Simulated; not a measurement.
# Hf3N2: a relaxation, part 3 of 3

Aim: relax the cell and atoms of Hf3N2.

DFT LDA, scalar-relativistic, plane waves, PAW. The steps go on from the part before.

## Step 4: Relaxing cell and atoms

Contents of input.yaml:

```yaml
crystal:
  lattice:
    - [1.5684440804, 0.905541612, 7.8066934396]
    - [-1.5684440804, 0.905541612, 7.8066934396]
    - [0.0, -1.811083224, 7.8066934396]
  atoms:
    - { symbol: Hf, position: [0.9992391442, 0.9992391442, 0.9992391442] }
    - { symbol: Hf, position: [0.7771091387, 0.7771091387, 0.7771091387] }
    - { symbol: Hf, position: [0.2225305951, 0.2225305951, 0.2225305951] }
    - { symbol: "N", position: [0.3873756874, 0.3873756874, 0.3873756874] }
    - { symbol: "N", position: [0.5026454346, 0.5026454346, 0.5026454346] }
basis:
  ecutwfc: 420
kpoints:
  mp_grid: { grid: [12, 12, 12] }
hamiltonian:
  xc: lda
scf:
  occupations: { method: gaussian, width: 0.1 }
output:
  forces: true
  stress: true
  eigenvalues: true
relax:
  adjacent_minimum: "off"
  f_tol: 0.005
  max_steps: 80
  cell: { stress_tol: 0.05 }
```

Launch:

```
$ dft run input.yaml --threads 2 --pin off --max-ram 5120MiB --backend cpu --events-out ev --progress --plain --runs-dir out
```

What it wrote:

```text
Warning: RAYON_NUM_THREADS=2 ignored (pool sized by the plan → 2); use --threads N
basis.fft_grid_basis auto: the FFT boxes are laid along the combinations [[1, 0, -1], [0, 1, -1], [0, 0, 1]] of the cell's own vectors, 3.137, 3.137 and 8.014 Å long. The dense box has 24×24×54 points. Along the cell's own vectors, as sized, it would have 54×54×54, 5.06 times as many. Of the 6 symmetry operations that the crystal satisfies within crystal.symmetry.tolerance (time reversal apart; of a slab, those that keep its plane) the dense box along the cell's own vectors carries 6, and the one as laid loses 4 of those. basis.fft_grid_basis: typed keeps the cell's own vectors: state it where this run's energies or levels are differenced outside the engine with another run's, or held beside a run that keeps those vectors.
Engine: dft, x86_64-unknown-linux-gnu
Pseudopotentials: kind: paw
Pseudopotential: Hf, paw, valence charge 26, recommended cutoff 420 eV (normal), Hf.paw
Pseudopotential: N, paw, valence charge 5, recommended cutoff 420 eV (normal), N.paw
Functional definition: SPW92
  exchange = slater_x
  correlation = pw_c
Crystal: 5 atoms, lattice volume = 66.527 Å³
Basis set: ecut = 420 eV, 1293 PW (Γ), FFT grids on a1−a3, a2−a3, a3
Bands: 53, of which v1, the nominal top of the filled ones, is band 44 counted from 1 (43 counted from 0)
Symmetry: 6 space group operations
Space group: R3m (ITA 160), of the structure as read, at distance tolerance 4.1e-5 Å
k-points: 189 of 1728 (time reversal used)
Non-local potential: Hf, projectors of the file, l = 0: 3, l = 1: 2, l = 2: 2, l = 3: 3
Non-local potential: N, projectors of the file, l = 0: 2, l = 1: 2, l = 2: 1
PAW form: soft (Blöchl's): semilocal exchange-correlation on the pseudo side does not see the compensation charge
PAW frozen core: Hf, regenerated for the run's functional, and the local potential with it (the file was generated under x = pbe(κ = 0.804, μ = 0.2195149727645171), c = pbe(β = 0.06672455060314922))
PAW frozen core: N, regenerated for the run's functional, and the local potential with it (the file was generated under x = pbe(κ = 0.804, μ = 0.2195149727645171), c = pbe(β = 0.06672455060314922))
PAW one-centre angular grid: Hf, 590 points (default); XC on 64 Gauss nodes
PAW one-centre angular grid: N, 110 points (default); XC on 64 Gauss nodes
Initial density: superposition of atomic densities (neutral atoms: chi_scale 0, normalization atom), corrected by the library's trained network
Initial wavefunctions: pseudopotential atomic-orbital guess
Functional: x = slater, c = lda
SCF iter   1: F=—  HF=-47186.030322 eV  |F-HF|=—  |Δ(HF+E_count)|=         —  Δρ=8.84e-3  dr2=1.33e-1  ethr=1.77e-3  ⟨swp⟩=4.5  Hψ=29762  notcnv=0  defer=43
preconditioner: auto → Kerker (q_TF=auto, 2.859 Å⁻¹)  [metal: Δε(μ)=0.001 eV  Ē_g=17.931 eV  σ=0.100 eV  W_gap=0.01  n_scr=30 (ndim 8)  ℏωp=41.2 eV  f_vac=0.000  D(μ)=2.90/eV (n_scr^D=30)]
SCF iter   2: F=—  HF=-47186.017985 eV  |F-HF|=—  |Δ(HF+E_count)|=   1.23e-2  Δρ=4.93e-3  dr2=3.84e-2  ethr=1.52e-4  ⟨swp⟩=1.0  Hψ=11531  notcnv=0  defer=158
SCF iter   3: F=—  HF=-47186.014736 eV  |F-HF|=—  |Δ(HF+E_count)|=   3.25e-3  Δρ=2.09e-3  dr2=6.17e-3  ethr=4.36e-5  ⟨swp⟩=2.0  Hψ=13641  notcnv=0  defer=158
SCF iter   4: F=—  HF=-47186.011614 eV  |F-HF|=—  |Δ(HF+E_count)|=   3.12e-3  Δρ=7.80e-4  dr2=5.80e-4  ethr=7.01e-6  ⟨swp⟩=2.0  Hψ=16401  notcnv=0  defer=158
SCF iter   5: F=—  HF=-47186.011474 eV  |F-HF|=—  |Δ(HF+E_count)|=   1.40e-4  Δρ=3.25e-4  dr2=6.35e-5  ethr=6.60e-7  ⟨swp⟩=2.0  Hψ=17549  notcnv=0  defer=158
SCF iter   6: F=—  HF=-47186.011456 eV  |F-HF|=—  |Δ(HF+E_count)|=   1.73e-5  Δρ=8.45e-5  dr2=7.68e-6  ethr=7.21e-8  ⟨swp⟩=2.0  Hψ=17762  notcnv=0  defer=179
SCF iter   7: F=—  HF=-47186.011454 eV  |F-HF|=—  |Δ(HF+E_count)|=   1.83e-6  Δρ=3.44e-5  dr2=7.96e-7  ethr=8.72e-9  ⟨swp⟩=2.0  Hψ=17592  notcnv=0  defer=180
SCF iter   8: F=—  HF=-47186.011454 eV  |F-HF|=—  |Δ(HF+E_count)|=   8.20e-7  Δρ=1.89e-5  dr2=3.32e-7  ethr=9.04e-10  ⟨swp⟩=2.2  Hψ=17784  notcnv=0  defer=180
SCF iter   9: F=-47186.011453 eV  HF=-47186.011453 eV  |F-HF|=5.69e-8  |Δ(HF+E_count)|=   1.10e-7  Δρ=1.03e-5  dr2=7.51e-8  ethr=1.14e-10  ⟨swp⟩=8.1  Hψ=50259  notcnv=0
SCF 1 converged in 9 iterations: F = -47186.011453 eV  dr2 = 7.51e-8
relax step   1: F+E_penalty+E_count = -47186.01145343 eV  Δ(F+E_penalty+E_count) = +0.000e0 eV  max|allowed force component| = 5.009e-2 eV/Å  Δτ_max = 0.0000 Å  P = -0.120 GPa  Ω = 66.527 Å³  (9 SCF iters, dr2 threshold 1.00e-7 eV, accepted)
Crystal: 5 atoms, lattice volume = 66.135 Å³
Basis set: ecut = 420 eV, 1285 PW (Γ), FFT grids on a1−a3, a2−a3, a3
Initial density: handed on by an earlier stage of this run
Initial wavefunctions: those handed on with the density
iter 1 solved again at ethr=4.77e-5 eV; its pass at ethr=3.10e-3 eV (dr2=4.20e-2 eV) is discarded
SCF iter   1: F=—  HF=-47186.012378 eV  |F-HF|=—  |Δ(HF+E_count)|=         —  Δρ=2.98e-3  dr2=4.06e-2  ethr=4.77e-5  ⟨swp⟩=1.3  Hψ=34553  notcnv=0
preconditioner: auto → Kerker (q_TF=auto, 2.861 Å⁻¹)  [metal: Δε(μ)=0.001 eV  Ē_g=17.888 eV  σ=0.100 eV  W_gap=0.00  n_scr=30 (ndim 8)  ℏωp=41.3 eV  f_vac=0.000  D(μ)=3.00/eV (n_scr^D=30)]
SCF iter   2: F=—  HF=-47186.009786 eV  |F-HF|=—  |Δ(HF+E_count)|=   2.59e-3  Δρ=1.57e-3  dr2=1.27e-2  ethr=4.61e-5  ⟨swp⟩=1.0  Hψ=10017  notcnv=0
SCF iter   3: F=—  HF=-47186.008754 eV  |F-HF|=—  |Δ(HF+E_count)|=   1.03e-3  Δρ=6.39e-4  dr2=9.59e-4  ethr=1.44e-5  ⟨swp⟩=2.0  Hψ=14311  notcnv=0
SCF iter   4: F=—  HF=-47186.008396 eV  |F-HF|=—  |Δ(HF+E_count)|=   3.58e-4  Δρ=2.96e-4  dr2=1.42e-4  ethr=1.09e-6  ⟨swp⟩=2.0  Hψ=14592  notcnv=0
SCF iter   5: F=—  HF=-47186.008363 eV  |F-HF|=—  |Δ(HF+E_count)|=   3.33e-5  Δρ=1.55e-4  dr2=2.01e-5  ethr=1.61e-7  ⟨swp⟩=2.0  Hψ=15713  notcnv=0
SCF iter   6: F=—  HF=-47186.008357 eV  |F-HF|=—  |Δ(HF+E_count)|=   5.73e-6  Δρ=6.24e-5  dr2=3.09e-6  ethr=2.28e-8  ⟨swp⟩=2.0  Hψ=18340  notcnv=0
SCF iter   7: F=—  HF=-47186.008354 eV  |F-HF|=—  |Δ(HF+E_count)|=   3.20e-6  Δρ=3.30e-5  dr2=1.13e-6  ethr=3.51e-9  ⟨swp⟩=2.4  Hψ=18338  notcnv=0
SCF iter   8: F=-47186.008353 eV  HF=-47186.008354 eV  |F-HF|=2.21e-7  |Δ(HF+E_count)|=   4.62e-8  Δρ=1.49e-5  dr2=1.41e-7  ethr=1.78e-10  ⟨swp⟩=4.0  Hψ=47510  notcnv=0
SCF 2 converged in 8 iterations: F = -47186.008353 eV  dr2 = 1.41e-7
relax step   2: F+E_penalty+E_count = -47186.00835347 eV  Δ(F+E_penalty+E_count) = +3.100e-3 eV  max|allowed force component| = 1.957e-1 eV/Å  Δτ_max = 0.0163 Å  P = +0.817 GPa  Ω = 66.135 Å³  energy of the carried Pulay correction = +1.079e-3 eV  (8 SCF iters, dr2 threshold 1.57e-7 eV, rejected (line search))
Crystal: 5 atoms, lattice volume = 66.465 Å³
iter 1 solved again at ethr=1.90e-5 eV; its pass at ethr=3.10e-3 eV (dr2=1.67e-2 eV) is discarded
SCF iter   1: F=—  HF=-47186.013421 eV  |F-HF|=—  |Δ(HF+E_count)|=         —  Δρ=2.29e-3  dr2=1.58e-2  ethr=1.90e-5  ⟨swp⟩=1.2  Hψ=34161  notcnv=0
preconditioner: auto → Kerker (q_TF=auto, 2.859 Å⁻¹)  [metal: Δε(μ)=0.002 eV  Ē_g=17.894 eV  σ=0.100 eV  W_gap=0.01  n_scr=30 (ndim 8)  ℏωp=41.2 eV  f_vac=0.000  D(μ)=3.06/eV (n_scr^D=30)]
SCF iter   2: F=—  HF=-47186.012251 eV  |F-HF|=—  |Δ(HF+E_count)|=   1.17e-3  Δρ=1.22e-3  dr2=5.10e-3  ethr=1.79e-5  ⟨swp⟩=1.0  Hψ=10017  notcnv=0
SCF iter   3: F=—  HF=-47186.011776 eV  |F-HF|=—  |Δ(HF+E_count)|=   4.75e-4  Δρ=5.27e-4  dr2=4.90e-4  ethr=5.80e-6  ⟨swp⟩=2.0  Hψ=14235  notcnv=0
SCF iter   4: F=—  HF=-47186.011589 eV  |F-HF|=—  |Δ(HF+E_count)|=   1.87e-4  Δρ=1.95e-4  dr2=6.18e-5  ethr=5.57e-7  ⟨swp⟩=2.1  Hψ=15318  notcnv=0
SCF iter   5: F=—  HF=-47186.011571 eV  |F-HF|=—  |Δ(HF+E_count)|=   1.75e-5  Δρ=1.04e-4  dr2=1.01e-5  ethr=7.02e-8  ⟨swp⟩=2.4  Hψ=14370  notcnv=0
SCF iter   6: F=—  HF=-47186.011569 eV  |F-HF|=—  |Δ(HF+E_count)|=   2.35e-6  Δρ=2.61e-5  dr2=5.91e-7  ethr=1.15e-8  ⟨swp⟩=2.0  Hψ=15991  notcnv=0
SCF iter   7: F=—  HF=-47186.011564 eV  |F-HF|=—  |Δ(HF+E_count)|=   5.17e-6  Δρ=2.21e-5  dr2=5.44e-7  ethr=6.71e-10  ⟨swp⟩=2.1  Hψ=18363  notcnv=0
SCF iter   8: F=—  HF=-47186.011564 eV  |F-HF|=—  |Δ(HF+E_count)|=   2.42e-7  Δρ=8.46e-6  dr2=4.53e-8  ethr=6.19e-10  ⟨swp⟩=2.1  Hψ=18164  notcnv=0
SCF iter   9: F=—  HF=-47186.011564 eV  |F-HF|=—  |Δ(HF+E_count)|=   3.13e-8  Δρ=1.92e-6  dr2=3.06e-9  ethr=5.14e-11  ⟨swp⟩=2.1  Hψ=16082  notcnv=0
SCF iter  10: F=—  HF=-47186.011564 eV  |F-HF|=—  |Δ(HF+E_count)|=   1.88e-9  Δρ=7.59e-7  dr2=5.12e-10  ethr=3.47e-12  ⟨swp⟩=2.0  Hψ=18333  notcnv=0
SCF iter  11: F=—  HF=-47186.011564 eV  |F-HF|=—  |Δ(HF+E_count)|=  3.13e-10  Δρ=2.93e-7  dr2=6.89e-11  ethr=1.00e-12  ⟨swp⟩=2.0  Hψ=18325  notcnv=0
SCF iter  12: F=-47186.011564 eV  HF=-47186.011564 eV  |F-HF|=4.37e-11  |Δ(HF+E_count)|=  2.91e-11  Δρ=1.22e-7  dr2=1.53e-11  ethr=1.00e-12  ⟨swp⟩=5.5  Hψ=41218  notcnv=0
SCF 3 converged in 12 iterations: F = -47186.011564 eV  dr2 = 1.53e-11
relax step   3: F+E_penalty+E_count = -47186.01156368 eV  Δ(F+E_penalty+E_count) = -1.103e-4 eV  max|allowed force component| = 6.973e-2 eV/Å  Δτ_max = 0.0057 Å  P = +0.031 GPa  Ω = 66.465 Å³  energy of the carried Pulay correction = +1.692e-4 eV  (12 SCF iters, rejected (line search))
Crystal: 5 atoms, lattice volume = 66.476 Å³
iter 1 solved again at ethr=1.36e-6 eV; its pass at ethr=3.10e-3 eV (dr2=1.19e-3 eV) is discarded
SCF iter   1: F=—  HF=-47186.011893 eV  |F-HF|=—  |Δ(HF+E_count)|=         —  Δρ=4.86e-4  dr2=1.19e-3  ethr=1.36e-6  ⟨swp⟩=1.0  Hψ=32737  notcnv=0
preconditioner: auto → Kerker (q_TF=auto, 2.859 Å⁻¹)  [metal: Δε(μ)=0.004 eV  Ē_g=17.890 eV  σ=0.100 eV  W_gap=0.02  n_scr=30 (ndim 8)  ℏωp=41.2 eV  f_vac=0.000  D(μ)=3.08/eV (n_scr^D=30)]
SCF iter   2: F=—  HF=-47186.011820 eV  |F-HF|=—  |Δ(HF+E_count)|=   7.32e-5  Δρ=2.67e-4  dr2=3.71e-4  ethr=1.36e-6  ⟨swp⟩=1.0  Hψ=10017  notcnv=0
SCF iter   3: F=—  HF=-47186.011797 eV  |F-HF|=—  |Δ(HF+E_count)|=   2.30e-5  Δρ=8.84e-5  dr2=1.86e-5  ethr=4.21e-7  ⟨swp⟩=2.0  Hψ=11718  notcnv=0
SCF iter   4: F=—  HF=-47186.011782 eV  |F-HF|=—  |Δ(HF+E_count)|=   1.45e-5  Δρ=5.40e-5  dr2=3.24e-6  ethr=2.12e-8  ⟨swp⟩=2.0  Hψ=17824  notcnv=0
SCF iter   5: F=—  HF=-47186.011780 eV  |F-HF|=—  |Δ(HF+E_count)|=   1.77e-6  Δρ=2.28e-5  dr2=4.32e-7  ethr=3.69e-9  ⟨swp⟩=2.0  Hψ=18341  notcnv=0
SCF iter   6: F=—  HF=-47186.011780 eV  |F-HF|=—  |Δ(HF+E_count)|=   1.72e-7  Δρ=8.22e-6  dr2=7.01e-8  ethr=4.90e-10  ⟨swp⟩=2.0  Hψ=18328  notcnv=0
SCF iter   7: F=—  HF=-47186.011780 eV  |F-HF|=—  |Δ(HF+E_count)|=   1.17e-8  Δρ=4.53e-6  dr2=3.02e-8  ethr=7.97e-11  ⟨swp⟩=2.0  Hψ=18334  notcnv=0
SCF iter   8: F=—  HF=-47186.011780 eV  |F-HF|=—  |Δ(HF+E_count)|=   3.18e-9  Δρ=2.55e-6  dr2=5.09e-9  ethr=3.43e-11  ⟨swp⟩=2.0  Hψ=18310  notcnv=0
SCF iter   9: F=—  HF=-47186.011780 eV  |F-HF|=—  |Δ(HF+E_count)|=   1.51e-9  Δρ=6.53e-7  dr2=6.50e-10  ethr=5.78e-12  ⟨swp⟩=2.0  Hψ=18330  notcnv=0
SCF iter  10: F=—  HF=-47186.011780 eV  |F-HF|=—  |Δ(HF+E_count)|=  4.37e-11  Δρ=3.81e-7  dr2=1.48e-10  ethr=1.00e-12  ⟨swp⟩=2.0  Hψ=18158  notcnv=0
SCF iter  11: F=—  HF=-47186.011780 eV  |F-HF|=—  |Δ(HF+E_count)|=  9.46e-11  Δρ=2.64e-7  dr2=1.06e-10  ethr=1.00e-12  ⟨swp⟩=5.9  Hψ=42704  notcnv=0
SCF iter  12: F=-47186.011780 eV  HF=-47186.011780 eV  |F-HF|=3.64e-11  |Δ(HF+E_count)|=  2.91e-11  Δρ=1.15e-7  dr2=2.44e-11  ethr=1.00e-12  ⟨swp⟩=4.1  Hψ=39531  notcnv=0
SCF 4 converged in 12 iterations: F = -47186.011780 eV  dr2 = 2.44e-11
relax step   4: F+E_penalty+E_count = -47186.01178018 eV  Δ(F+E_penalty+E_count) = -3.267e-4 eV  max|allowed force component| = 2.948e-3 eV/Å  Δτ_max = 0.0028 Å  P = -0.011 GPa  Ω = 66.476 Å³  energy of the carried Pulay correction = +1.383e-4 eV  (12 SCF iters, accepted)
Initial wavefunctions: pseudopotential atomic-orbital guess (no wavefunctions were taken with the density)
iter 1 solved again at ethr=5.26e-8 eV; its pass at ethr=3.10e-3 eV (dr2=4.63e-5 eV) is discarded
SCF iter   1: F=—  HF=-47186.011641 eV  |F-HF|=—  |Δ(HF+E_count)|=         —  Δρ=4.24e-6  dr2=1.83e-9  ethr=5.26e-8  ⟨swp⟩=3.7  Hψ=58898  notcnv=0
eigensolver tolerance schedule: the retry pair's looser diagonalisation over-reported the residual by 25236.37 of it (diagonalisation noise at 0.75 of the residual, at the tolerance the schedule requests for it); recorded, not acted on — ethr = c·dr2/N_el stays at c = 1.0e-1
preconditioner: auto → Kerker (q_TF=auto, 2.859 Å⁻¹)  [metal: Δε(μ)=0.004 eV  Ē_g=17.890 eV  σ=0.100 eV  W_gap=0.02  n_scr=30 (ndim 8)  ℏωp=41.2 eV  f_vac=0.000  D(μ)=3.07/eV (n_scr^D=30)]
SCF iter   2: F=—  HF=-47186.011641 eV  |F-HF|=—  |Δ(HF+E_count)|=   8.96e-8  Δρ=2.25e-6  dr2=5.66e-10  ethr=2.08e-12  ⟨swp⟩=4.1  Hψ=31878  notcnv=0
SCF iter   3: F=—  HF=-47186.011641 eV  |F-HF|=—  |Δ(HF+E_count)|=    0.00e0  Δρ=1.13e-6  dr2=1.31e-10  ethr=1.00e-12  ⟨swp⟩=2.4  Hψ=17930  notcnv=0
SCF iter   4: F=-47186.011641 eV  HF=-47186.011641 eV  |F-HF|=1.46e-11  |Δ(HF+E_count)|=  2.91e-11  Δρ=2.11e-7  dr2=1.62e-11  ethr=1.00e-12  ⟨swp⟩=6.2  Hψ=42861  notcnv=0
SCF 5 converged in 4 iterations: F = -47186.011641 eV  dr2 = 1.62e-11
relax step   5: F+E_penalty+E_count = -47186.01164126 eV  Δ(F+E_penalty+E_count) = +1.389e-4 eV  max|allowed force component| = 2.943e-3 eV/Å  Δτ_max = 0.0000 Å  P = -0.013 GPa  Ω = 66.476 Å³  stress off target by 1.84e-2 GPa  SCF on the basis re-selected at this cell (its energy is not comparable with the rows above)  (4 SCF iters)
basis re-selected at this cell: Δ(F+E_penalty+E_count) = +1.389e-4 eV, ΔP = -0.003 GPa vs the last step (what re-selecting the basis moved, of the pressure what is left beyond the Pulay correction that the steps carried, after the strain that the cell walked since its last selection, with what the two solves' SCF thresholds leave and, on support functions, any second-order correction that the steps lacked; it is no measure of the basis error at this ecutwfc). This SCF's stress stands 1.84e-2 GPa from its target on what of the cell is left free (relax.cell.stress_tol is 5.00e-2 GPa) and its largest allowed force component is 2.94e-3 eV/Å (relax.f_tol is 5.00e-3 eV/Å): within both
SCF converged after 4 iterations
Free energy (F): -47186.011641 eV
Harris-Foulkes:  -47186.011641 eV  (|F-HF|=1.46e-11)
Internal energy: -47185.996278 eV  (E = F + TS)
E sigma→0 (E₀):  -47186.003960 eV
Entropy (-TS):   -0.015363 eV (-3.073 meV/atom)
Fermi energy:    22.376820 eV
--- Per-component energies (eV) ---
  E_band       = 422.359834
  E_kinetic    = 1543.491530
  E_local      = -14464.911826  (includes V_loc(G=0)·N_el)
  E_nonlocal   = -3602.931911
  E_hartree    = 6852.075542
  E_xc         = -1016.325097
  E_vxc        = -958.065718  (∫ρ·V_xc dr)
  E_paw        = -20295.015233  (= ΣΔE_a)
  E_vpaw       = 4200.626332  (= ΣTr[D̂ρ^β])
  E_aug_tail   = 0.000181  (compensation charges beyond the density's cutoff)
  E_ewald      = -16209.911280
  E_core_change = 7.531816  (= ΣΔE_core)
  E_smearing   = -0.015363  (= −TS)
  E_closure    = 0.000000  (closes the sum)
  Σ components = -47186.011641   (vs F -47186.011641, Δ=0.00e0)
--- Forces (eV/Å), atoms counted from 1 ---
  atom   1  Hf    -0.00000000    -0.00000000    -0.00003996
  atom   2  Hf     0.00000000     0.00000000     0.00162629
  atom   3  Hf    -0.00000000     0.00000000     0.00070412
  atom   4  N      0.00000000     0.00000000     0.00064956
  atom   5  N      0.00000000     0.00000000    -0.00294315
  max |Σ_I F_I| component: 3.14e-6 eV/Å
--- Stress (GPa, compression-positive) ---
       -0.010748       0.000000      -0.000000
        0.000000      -0.010748      -0.000000
       -0.000000      -0.000000      -0.018436
  P = ⅓ Tr σ = -0.0133 GPa (-0.133 kbar)
--- Band table (eV; the first three rows and the last of 189) ---
  k-point 0: bands = ["-39.7551", "-39.2597", "-39.2279", "-8.8800", "-8.3325", "-8.1818", "-8.1818", "-7.7458", "-7.6785", "-7.6785", "-7.6178", "-7.6178", "5.9473", "7.5021", "10.2564", "10.2639", "10.2639", "10.2925", "10.3184", "10.3184", "10.3632", "10.7358", "10.7685", "10.7716", "10.7716", "10.7783", "10.7783", "10.7940", "10.8146", "10.8197", "10.8197", "10.8353", "10.8353", "10.8416", "10.8703", "14.3523", "17.2163", "17.6476", "17.6476", "18.1781", "18.1781", "19.3554", "22.5903", "23.4275", "23.4275", "23.6592", "24.3976", "24.3976", "24.8437", "24.9764", "24.9764", "25.4557", "26.5709"]
  k-point 1: bands = ["-39.7516", "-39.2559", "-39.2250", "-8.8654", "-8.3482", "-8.2082", "-8.1951", "-7.7689", "-7.7109", "-7.6921", "-7.6734", "-7.6274", "6.0534", "7.4989", "10.2614", "10.2663", "10.2673", "10.2967", "10.3157", "10.3176", "10.3575", "10.7407", "10.7694", "10.7737", "10.7740", "10.7785", "10.7808", "10.7972", "10.8154", "10.8181", "10.8184", "10.8339", "10.8339", "10.8377", "10.8652", "14.5409", "17.2189", "17.2878", "17.7109", "18.0782", "18.1231", "19.5861", "22.5216", "22.9153", "23.3426", "23.6092", "24.0849", "24.1925", "25.1434", "25.4355", "25.5084", "25.6637", "26.5093"]
  k-point 2: bands = ["-39.7419", "-39.2455", "-39.2173", "-8.8252", "-8.4651", "-8.2311", "-8.2052", "-7.8892", "-7.8198", "-7.7396", "-7.7288", "-7.6539", "6.3341", "7.4823", "10.2722", "10.2743", "10.2767", "10.3076", "10.3114", "10.3149", "10.3428", "10.7526", "10.7713", "10.7790", "10.7807", "10.7838", "10.7875", "10.8022", "10.8105", "10.8146", "10.8209", "10.8222", "10.8341", "10.8350", "10.8528", "15.0267", "16.5746", "17.2549", "17.8591", "17.8872", "17.9747", "19.8379", "21.6897", "22.5144", "23.3872", "23.8065", "24.0123", "24.3751", "24.8765", "26.0564", "26.3080", "26.4409", "26.5181"]
  k-point 188: bands = ["-39.7550", "-39.2609", "-39.2268", "-8.9488", "-8.1820", "-8.1820", "-8.0969", "-7.9154", "-7.6768", "-7.6768", "-7.6193", "-7.6193", "6.0400", "7.3769", "10.2597", "10.2639", "10.2639", "10.2890", "10.3184", "10.3184", "10.3632", "10.7382", "10.7651", "10.7724", "10.7724", "10.7733", "10.7771", "10.7771", "10.8188", "10.8188", "10.8362", "10.8365", "10.8365", "10.8417", "10.8703", "14.6223", "16.6112", "17.6182", "17.6182", "18.2123", "18.2123", "20.5676", "21.3578", "23.2998", "23.2998", "23.9681", "24.6943", "24.7672", "24.7672", "24.8241", "25.1133", "25.1133", "26.0906"]
--- Relaxed structure (4 steps of the walk, 2 accepted, 1 SCFs on fresh bases) ---
  F+E_penalty+E_count = -47186.01164126 eV   max|allowed force component| = 2.943e-3 eV/Å   (the final SCF, on the basis selected at the relaxed cell)
  cell:  # Å, volume = 66.4763 Å³
    - [1.5680200400250792, 0.9052967922032072, 7.805001482075738]
    - [-1.5680200400250792, 0.9052967922032072, 7.805001482075738]
    - [-1.2260247196831423e-19, -1.8105935844064132, 7.805001482075738]
  atoms:
    - { symbol: Hf, position: [0.9991816905951028, 0.9991816905951028, 0.9991816905951029] }
    - { symbol: Hf, position: [0.7770379783468202, 0.7770379783468202, 0.7770379783468202] }
    - { symbol: Hf, position: [0.22264863736103296, 0.22264863736103296, 0.222648637361033] }
    - { symbol: N, position: [0.38744471893380483, 0.38744471893380483, 0.38744471893380483] }
    - { symbol: N, position: [0.5025869747632394, 0.5025869747632394, 0.5025869747632394] }
```

It took 88 s on 2 threads of Intel Xeon 6975P-C (Granite Rapids), shared host; peak memory 0.77 GiB.

Step by step:

```
step  energy from step 1 (eV/cell)  largest force component (eV/Å)  pressure (GPa)  volume (Å³)
   1                        0.0000                          0.0501           -0.12        66.53
   2                        0.0031                          0.1957            0.82        66.13
   3                       -0.0001                          0.0697            0.03        66.47
   4                       -0.0003                          0.0029           -0.01        66.48
   5                       -0.0002                          0.0029           -0.01        66.48
```

Step 1 is the start. Step 5 repeats the geometry before it on a plane-wave basis chosen anew for that cell, so its energy need not be comparable with the rows above. Steps 2, 3 were tried and not accepted.

Lengths and angles in the start's conventional setting:

|  | before | after | change |
| --- | --- | --- | --- |
| a (Å) | 3.137 | 3.136 | 0.0 % |
| b (Å) | 3.137 | 3.136 | 0.0 % |
| c (Å) | 23.420 | 23.415 | 0.0 % |
| volume (Å³/atom) | 13.31 | 13.30 | -0.1 % |
| shortest distance (Å) | 2.199 | 2.200 | +0.1 % |
| space group (0.01 Å) | R3m | R3m | same |

The run keeps the 6 symmetry operations of the start, so it could not have lowered the symmetry.

## Step 5: What came out

This closing draws on all 3 parts. Changes of volume or cell count from the first structure of part 1.

```
                                                               quantity                                                                        value
                                            relaxed cell (conventional)  a = 3.136 Å, b = 3.136 Å, c = 23.415 Å, α = 90.00°, β = 90.00°, γ = 120.00°
                                                   space group (0.01 Å)                                                                R3m (No. 160)
                                                                 volume                                                                13.30 Å³/atom
formation energy (elements from runs with the same settings, not shown)                                                                -1.66 eV/atom
                                                        gap on the mesh                                                                 none (metal)
```

In words: The relaxed volume is 5.2 % smaller than at the start. The runs treat Hf without spin-orbit coupling.
